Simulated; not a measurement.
# TlFe2Se2 (I4/mmm): how the settings move a calculation, part 2 of 2

How sensitive is a calculation of TlFe2Se2 (I4/mmm) to its settings? A reference run comes first, then three runs with altered input.

Reference level DFT PBE, scalar-relativistic, plane waves, PAW. The steps go on from the part before.

## Step 5: Changed: hubbard.sites [{species: Fe, l: d, u_eff: 1.0}], hubbard.double_counting fll, lower_state_search left out

input.yaml

```yaml
crystal:
  lattice:
    - [-1.927701647631, 1.927701647631, 7.096773748231]
    - [1.927701647631, -1.927701647631, 7.096773748231]
    - [1.927701647631, 1.927701647631, -7.096773748231]
  atoms:
    - { symbol: Fe, position: [0.75, 0.25, 0.5], spin: 4.0 }
    - { symbol: Fe, position: [0.25, 0.75, 0.5], spin: -4.0 }
    - { symbol: Se, position: [0.6529456808006, 0.6529456808006, -8.465349573801e-34] }
    - { symbol: Se, position: [0.3470543191994, 0.3470543191994, 2.039625949817e-34] }
    - { symbol: Tl, position: [-5.185524993576e-19, -5.185524993576e-19, 4.315562579351e-35] }
basis:
  ecutwfc: 420
  ecutrho_ratio: 4
kpoints:
  mp_grid: { grid: [8, 8, 8] }
hamiltonian:
  xc: pbe
  hubbard: { sites: [{ species: Fe, l: d, u_eff: 1.0 }], double_counting: fll }
scf:
  occupations: { method: gaussian, width: 0.05 }
output:
  forces: true
  stress: true
magnetization:
  spin_polarized: true
```

Launch:

```console
> dft run input.yaml --threads 4 --pin off --max-ram 8192MiB --backend cpu --events-out ev --progress --plain --runs-dir out
```

What it wrote:

```text
Warning: RAYON_NUM_THREADS=4 ignored (pool sized by the plan → 4); use --threads N
basis.fft_grid_basis auto: the FFT boxes are laid along the combinations [[1, 0, 1], [0, 1, 1], [0, 0, 1]] of the cell's own vectors, 3.855, 3.855 and 7.602 Å long. The dense box has 27×27×54 points. Along the cell's own vectors, as sized, it would have 54×54×54, 4.00 times as many. Of the 8 symmetry operations that the crystal satisfies within crystal.symmetry.tolerance (time reversal apart; of a slab, those that keep its plane) the dense box along the cell's own vectors carries 8, and the one as laid loses 6 of those. basis.fft_grid_basis: typed keeps the cell's own vectors: state it where this run's energies or levels are differenced outside the engine with another run's, or held beside a run that keeps those vectors.
Fe: projections on atomic orbitals take those of the free atom [Ne] 3s2 3p6 3d6 4s2, of charge +0.00 (hamiltonian.pseudopotentials.projection_atoms); the dataset's partial waves leave at most 1.1e-6 of an orbital's norm unspanned inside its sphere
Se: projections on atomic orbitals take those of the free atom [Ar] 3d10 4s2 4p4, of charge +0.00 (hamiltonian.pseudopotentials.projection_atoms); the dataset's partial waves leave at most 2.3e-6 of an orbital's norm unspanned inside its sphere
Tl: projections on atomic orbitals take those of the free atom [Xe 4f14] 5d10 6s2 6p1, of charge +0.00 (hamiltonian.pseudopotentials.projection_atoms); the dataset's partial waves leave at most 3.0e-5 of an orbital's norm unspanned inside its sphere
Engine: dft, aarch64-unknown-linux-gnu
Pseudopotentials: kind: paw
Pseudopotential: Fe, paw, valence charge 16, recommended cutoff 420 eV (normal), Fe.paw
Pseudopotential: Se, paw, valence charge 16, recommended cutoff 420 eV (normal), Se.paw
Pseudopotential: Tl, paw, valence charge 13, recommended cutoff 420 eV (normal), Tl.paw
Functional definition: PBE
  parameter kappa = 0.804
  parameter beta = 0.06672455060314922
  exchange = pbe_x(kappa = kappa, mu = beta*pi^2/3)
  correlation = pbe_c(beta = beta)
Crystal: 5 atoms, lattice volume = 105.487 Å³
Basis set: ecut = 420 eV, 2083 PW (Γ), FFT grids on a1+a3, a2+a3, a3, exchange–correlation on 54×54×108 points (8 copies of the dense FFT grid, shifted against one another)
Bands: 51, of which v1, the nominal top of the filled ones, is band 39 counted from 1 (38 counted from 0)
Symmetry: 8 space group operations
Space group: I-4m2 (ITA 119), of the structure as read, at distance tolerance 4.7e-5 Å
Magnetic group: BNS 139.538 (UNI 1198), of the structure as read, at distance tolerance 4.7e-5 Å
k-points: 59 of 512 (time reversal used)
Non-local potential: Fe, projectors of the file, l = 0: 3, l = 1: 2, l = 2: 3, l = 3: 1
Non-local potential: Se, projectors of the file, l = 0: 2, l = 1: 2, l = 2: 3, l = 3: 1
Non-local potential: Tl, projectors of the file, l = 0: 2, l = 1: 2, l = 2: 2, l = 3: 1
PAW form: soft (Blöchl's): semilocal exchange-correlation on the pseudo side does not see the compensation charge
PAW one-centre angular grid: Fe, 590 points (default); XC on 64 Gauss nodes
PAW one-centre angular grid: Se, 590 points (default); XC on 64 Gauss nodes
PAW one-centre angular grid: Tl, 590 points (default); XC on 64 Gauss nodes
Initial density: superposition of atomic densities (chi_scale 0.1, normalization cell, long waves kept (reshape's long-wave potential 0.23 eV rms))
Starting moments: Σ|m| = 8 μB on 2 of 5 sites
Starting magnetic order: antiferromagnet; an inversion exchanges its spin sublattices: spin-degenerate at every k-point
Initial wavefunctions: pseudopotential atomic-orbital guess
Functional: x = pbe(κ = 0.804, μ = 0.2195149727645171), c = pbe(β = 0.06672455060314922)
SCF iter   1: F=—  HF=-31344.761357 eV  |F-HF|=—  |Δ(HF+E_count)|=         —  Δρ=1.07e-1 (↑1.07e-1 ↓1.07e-1)  dr2=2.68e1  dr2_m=6.41e0  M=0.000 μB ∫|m|=4.577 μB  β_m=0.30  ethr=3.10e-3  ⟨swp⟩=5.9  Hψ=21299  notcnv=0  defer=36
preconditioner: auto → Kerker (q_TF=auto, 2.589 Å⁻¹)  [metal: Δε(μ)=0.009 eV  Ē_g=11.299 eV  σ=0.050 eV  W_gap=0.11  n_scr=32 (ndim 8)  ℏωp=23.1 eV  f_vac=0.006  D(μ)=3.39/eV (n_scr^D=24)]
spin=Collinear: Kerker preconditioning applied to the charge; magnetization (m = ρ↑ − ρ↓) channel mixes plain (no charge-response kernel on spin).
SCF iter   2: F=—  HF=-31342.828490 eV  |F-HF|=—  |Δ(HF+E_count)|=    1.93e0  Δρ=4.24e-2 (↑4.24e-2 ↓4.24e-2)  dr2=2.07e0  dr2_m=1.09e0  M=-0.000 μB ∫|m|=5.719 μB  β_m=0.30  ethr=3.10e-3  ⟨swp⟩=3.0  Hψ=12906  notcnv=0  defer=752
SCF iter   3: F=—  HF=-31342.714075 eV  |F-HF|=—  |Δ(HF+E_count)|=   1.14e-1  Δρ=3.50e-2 (↑3.50e-2 ↓3.50e-2)  dr2=1.24e0  dr2_m=9.96e-1  M=-0.000 μB ∫|m|=5.352 μB  β_m=0.30  ethr=2.68e-3  ⟨swp⟩=2.9  Hψ=8419  notcnv=0  defer=776
SCF iter   4: F=—  HF=-31342.529102 eV  |F-HF|=—  |Δ(HF+E_count)|=   1.85e-1  Δρ=1.89e-2 (↑1.89e-2 ↓1.89e-2)  dr2=2.75e-1  dr2_m=2.79e-1  M=0.000 μB ∫|m|=5.578 μB  β_m=1.00  ethr=1.61e-3  ⟨swp⟩=3.0  Hψ=8822  notcnv=0  defer=776
SCF iter   5: F=—  HF=-31342.613663 eV  |F-HF|=—  |Δ(HF+E_count)|=   8.46e-2  Δρ=5.86e-3 (↑5.84e-3 ↓5.86e-3)  dr2=3.44e-2  dr2_m=2.25e-2  M=-0.000 μB ∫|m|=5.446 μB  β_m=0.30  ethr=3.57e-4  ⟨swp⟩=2.1  Hψ=11944  notcnv=0  defer=780
SCF iter   6: F=—  HF=-31342.623474 eV  |F-HF|=—  |Δ(HF+E_count)|=   9.81e-3  Δρ=6.24e-3 (↑6.24e-3 ↓5.90e-3)  dr2=5.12e-3  dr2_m=3.41e-2  M=0.003 μB ∫|m|=5.357 μB  β_m=0.30  ethr=4.47e-5  ⟨swp⟩=2.0  Hψ=9558  notcnv=0  defer=780
Mixer restart at iter 6: flushing history
spin-set hold released at iteration 6 (site moments contracting): the magnetisation degrees of freedom join the quasi-Newton model from the next iteration; the mixer history was flushed
SCF iter   7: F=—  HF=-31342.641705 eV  |F-HF|=—  |Δ(HF+E_count)|=   1.82e-2  Δρ=6.74e-3 (↑6.17e-3 ↓6.74e-3)  dr2=1.08e-2  dr2_m=3.83e-2  M=-0.005 μB ∫|m|=5.288 μB  β_m=0.49  ethr=6.66e-6  ⟨swp⟩=2.0  Hψ=9952  notcnv=0  defer=780
SCF iter   8: F=—  HF=-31342.695377 eV  |F-HF|=—  |Δ(HF+E_count)|=   5.37e-2  Δρ=1.06e-2 (↑1.06e-2 ↓5.51e-3)  dr2=2.09e-1  dr2_m=2.25e-2  M=0.107 μB ∫|m|=5.112 μB  β_m=0.57  ethr=6.66e-6  ⟨swp⟩=2.7  Hψ=11342  notcnv=0  defer=780
SCF iter   9: F=—  HF=-31342.718641 eV  |F-HF|=—  |Δ(HF+E_count)|=   2.33e-2  Δρ=1.40e-2 (↑9.83e-3 ↓1.40e-2)  dr2=5.42e-1  dr2_m=2.55e-2  M=-0.172 μB ∫|m|=4.940 μB  β_m=0.45  ethr=6.66e-6  ⟨swp⟩=2.7  Hψ=12261  notcnv=0  defer=777  recentre
SCF iter  10: F=—  HF=-31342.697171 eV  |F-HF|=—  |Δ(HF+E_count)|=   2.15e-2  Δρ=6.69e-3 (↑6.69e-3 ↓1.79e-3)  dr2=8.59e-2  dr2_m=7.06e-3  M=0.063 μB ∫|m|=4.977 μB  β_m=0.38  ethr=6.66e-6  ⟨swp⟩=3.0  Hψ=11372  notcnv=0  defer=779
SCF iter  11: F=—  HF=-31342.693551 eV  |F-HF|=—  |Δ(HF+E_count)|=   3.62e-3  Δρ=9.62e-4 (↑8.05e-4 ↓9.62e-4)  dr2=2.79e-3  dr2_m=1.88e-4  M=0.011 μB ∫|m|=4.965 μB  β_m=0.54  ethr=6.66e-6  ⟨swp⟩=2.0  Hψ=11343  notcnv=0  defer=776
SCF iter  12: F=—  HF=-31342.693811 eV  |F-HF|=—  |Δ(HF+E_count)|=   2.60e-4  Δρ=4.82e-4 (↑4.82e-4 ↓4.54e-4)  dr2=3.70e-4  dr2_m=1.03e-4  M=0.000 μB ∫|m|=4.975 μB  β_m=0.77  ethr=3.62e-6  ⟨swp⟩=1.4  Hψ=5360  notcnv=0  defer=776
SCF iter  13: F=—  HF=-31342.694441 eV  |F-HF|=—  |Δ(HF+E_count)|=   6.30e-4  Δρ=3.60e-4 (↑3.60e-4 ↓3.55e-4)  dr2=1.41e-4  dr2_m=5.29e-5  M=0.000 μB ∫|m|=4.978 μB  β_m=0.89  ethr=4.80e-7  ⟨swp⟩=2.0  Hψ=9796  notcnv=0  defer=776
SCF iter  14: F=—  HF=-31342.694759 eV  |F-HF|=—  |Δ(HF+E_count)|=   3.18e-4  Δρ=2.98e-4 (↑2.65e-4 ↓2.98e-4)  dr2=2.01e-4  dr2_m=4.34e-5  M=0.000 μB ∫|m|=4.986 μB  β_m=0.94  ethr=1.83e-7  ⟨swp⟩=2.0  Hψ=9806  notcnv=0  defer=776
SCF iter  15: F=—  HF=-31342.694933 eV  |F-HF|=—  |Δ(HF+E_count)|=   1.74e-4  Δρ=4.68e-4 (↑3.89e-4 ↓4.68e-4)  dr2=8.98e-4  dr2_m=2.17e-5  M=0.001 μB ∫|m|=4.994 μB  β_m=0.85  ethr=1.83e-7  ⟨swp⟩=2.0  Hψ=9812  notcnv=0  defer=776  recentre
SCF iter  16: F=—  HF=-31342.694880 eV  |F-HF|=—  |Δ(HF+E_count)|=   5.27e-5  Δρ=8.20e-5 (↑8.20e-5 ↓6.07e-5)  dr2=2.47e-5  dr2_m=1.33e-6  M=-0.000 μB ∫|m|=4.990 μB  β_m=0.77  ethr=1.83e-7  ⟨swp⟩=2.0  Hψ=9501  notcnv=0  defer=776
SCF iter  17: F=—  HF=-31342.694880 eV  |F-HF|=—  |Δ(HF+E_count)|=   3.92e-7  Δρ=2.60e-5 (↑2.26e-5 ↓2.60e-5)  dr2=1.63e-6  dr2_m=2.72e-7  M=0.000 μB ∫|m|=4.989 μB  β_m=0.89  ethr=3.21e-8  ⟨swp⟩=2.7  Hψ=9327  notcnv=0  defer=776
SCF iter  18: F=—  HF=-31342.694881 eV  |F-HF|=—  |Δ(HF+E_count)|=   9.52e-7  Δρ=1.69e-5 (↑1.69e-5 ↓1.09e-5)  dr2=7.08e-7  dr2_m=7.36e-8  M=0.000 μB ∫|m|=4.989 μB  β_m=0.94  ethr=2.11e-9  ⟨swp⟩=2.0  Hψ=9805  notcnv=0  defer=776
SCF iter  19: F=—  HF=-31342.694881 eV  |F-HF|=—  |Δ(HF+E_count)|=   1.13e-7  Δρ=2.06e-5 (↑9.98e-6 ↓2.06e-5)  dr2=1.06e-6  dr2_m=3.73e-8  M=0.000 μB ∫|m|=4.989 μB  β_m=0.90  ethr=9.20e-10  ⟨swp⟩=2.0  Hψ=6249  notcnv=0  defer=776
SCF iter  20: F=—  HF=-31342.694881 eV  |F-HF|=—  |Δ(HF+E_count)|=   3.40e-8  Δρ=6.71e-6 (↑6.71e-6 ↓6.66e-6)  dr2=1.51e-7  dr2_m=1.12e-8  M=-0.000 μB ∫|m|=4.988 μB  β_m=0.87  ethr=9.20e-10  ⟨swp⟩=2.0  Hψ=5811  notcnv=0  defer=776
SCF iter  21: F=-31342.694881 eV  HF=-31342.694881 eV  |F-HF|=3.81e-8  |Δ(HF+E_count)|=   1.28e-9  Δρ=4.03e-6 (↑2.61e-6 ↓4.03e-6)  dr2=4.24e-8  dr2_m=2.50e-9  M=0.000 μB ∫|m|=4.988 μB  ethr=1.30e-10  ⟨swp⟩=3.0  Hψ=15592  notcnv=0
SCF 1 converged in 21 iterations: F = -31342.694881 eV  dr2 = 4.24e-8
SCF converged after 21 iterations
Magnetization: 0.0000 μB (38.5000 up, 38.5000 down)
Absolute magnetization: 4.9896 μB (∫|ρ↑−ρ↓|, with the PAW one-centre terms)
Spin contamination: 2.2227 ħ² per cell (⟨S²⟩ above its minimum at these occupations)
Per-site moments (μB) at R_I (Å): [(2.2496363815333513, 0.977343355541801), (-2.2496347365767657, 0.977343355541801), (3.5609568694442925e-6, 0.977343355541801), (3.5609568692719124e-6, 0.977343355541801), (4.262039186200418e-6, 1.4375267735813475)]
Free energy (F): -31342.694881 eV
Harris-Foulkes:  -31342.694881 eV  (|F-HF|=3.81e-8)
Internal energy: -31342.690308 eV  (E = F + TS)
E sigma→0 (E₀):  -31342.692594 eV
Entropy (-TS):   -0.004573 eV (-0.915 meV/atom)
Fermi energy:    11.438622 eV
--- Per-component energies (eV) ---
  E_band       = -1358.700093
  E_kinetic    = 1272.962429
  E_local      = -13874.765435  (includes V_loc(G=0)·N_el)
  E_nonlocal   = -425.784565
  E_hartree    = 6377.342346
  E_xc         = -674.477447
  E_vxc        = -641.320038  (∫ρ·V_xc dr)
  E_hubbard    = 1.470804  (on-site DFT+U / exact-exchange correction)
  E_vhub       = -3.970587  (the Hubbard potential's part of the band-sum identity)
  E_paw        = -16724.404563  (= ΣΔE_a)
  E_vpaw       = -440.493693  (= ΣTr[D̂ρ^β])
  E_aug_tail   = 0.000599  (compensation charges beyond the density's cutoff)
  E_ewald      = -7295.034475
  E_smearing   = -0.004573  (= −TS)
  E_closure    = -0.000000  (closes the sum)
  Σ components = -31342.694881   (vs F -31342.694881, Δ=0.00e0)
--- Forces (eV/Å), atoms counted from 1 ---
  atom   1  Fe     0.00000000    -0.00000000     0.00000000
  atom   2  Fe    -0.00000000     0.00000000     0.00000000
  atom   3  Se     0.00000000     0.00000000    -0.61714283
  atom   4  Se    -0.00000000     0.00000000     0.61714283
  atom   5  Tl     0.00000000     0.00000000     0.00000000
  max |Σ_I F_I| component: 1.11e-16 eV/Å
--- Stress (GPa, compression-positive) ---
        2.283901       0.000000       0.000000
        0.000000       2.283901      -0.000000
        0.000000       0.000000       2.551474
  P = ⅓ Tr σ = 2.3731 GPa (23.731 kbar)
Occupation matrices written to <dir>
```

It took 39 s on 4 threads of Arm Neoverse V1, shared host; peak memory 0.85 GiB.

Changing the Hubbard U, double counting of the Hubbard term and search for lower states moves the energy by +320.6 meV/atom, and the pressure goes from -0.8 to 2.4 GPa, the absolute moment goes from 4.01 to 4.99 μB and the largest force goes from 0.00 to 0.62 eV/Å. The U term adds an energy of its own, so the shift says nothing about which run is better.

## Step 6: All runs together

The summary covers parts 1 to 2.

```
                                                                                                              run     ending                                                     energy change  pressure (GPa)  gap (eV)  abs. moment (μB)  force (eV/Å)  cycles     time
                                                                                                        reference  converged                                                                 0            -0.8      0.00              4.01          0.00       -  3.6 min
1: xc revpbe, mixing.algorithm msr1, mixing.beta 0.7, mixing.ndim 2, accuracy medium, lower_state_search left out  converged                                                    not comparable             1.4      0.00              4.15          0.18      23     68 s
                                       2: ecutrho_ratio 6, eigensolver.kind davidson, lower_state_search left out  converged                                                      0.0 meV/atom            -0.8      0.00              4.01          0.00      15     43 s
     3: hubbard.sites [{species: Fe, l: d, u_eff: 1.0}], hubbard.double_counting fll, lower_state_search left out  converged  +320.6 meV/atom (Hubbard term changed: no physical gain or loss)             2.4      0.00              4.99          0.62      21     39 s
```

Times don't compare one to one where runs were asked for different outputs or read a saved state (see the inputs); cycles may leave out searches for a lower state.

What this shows: «ecutrho_ratio 6, eigensolver.kind davidson, lower_state_search left out» leaves the energy as it was. A changed U is a change of model: its shifts are not errors of convergence.

The cell is layered and no dispersion term is used, so the spacing and stiffness across the layers are uncertain.
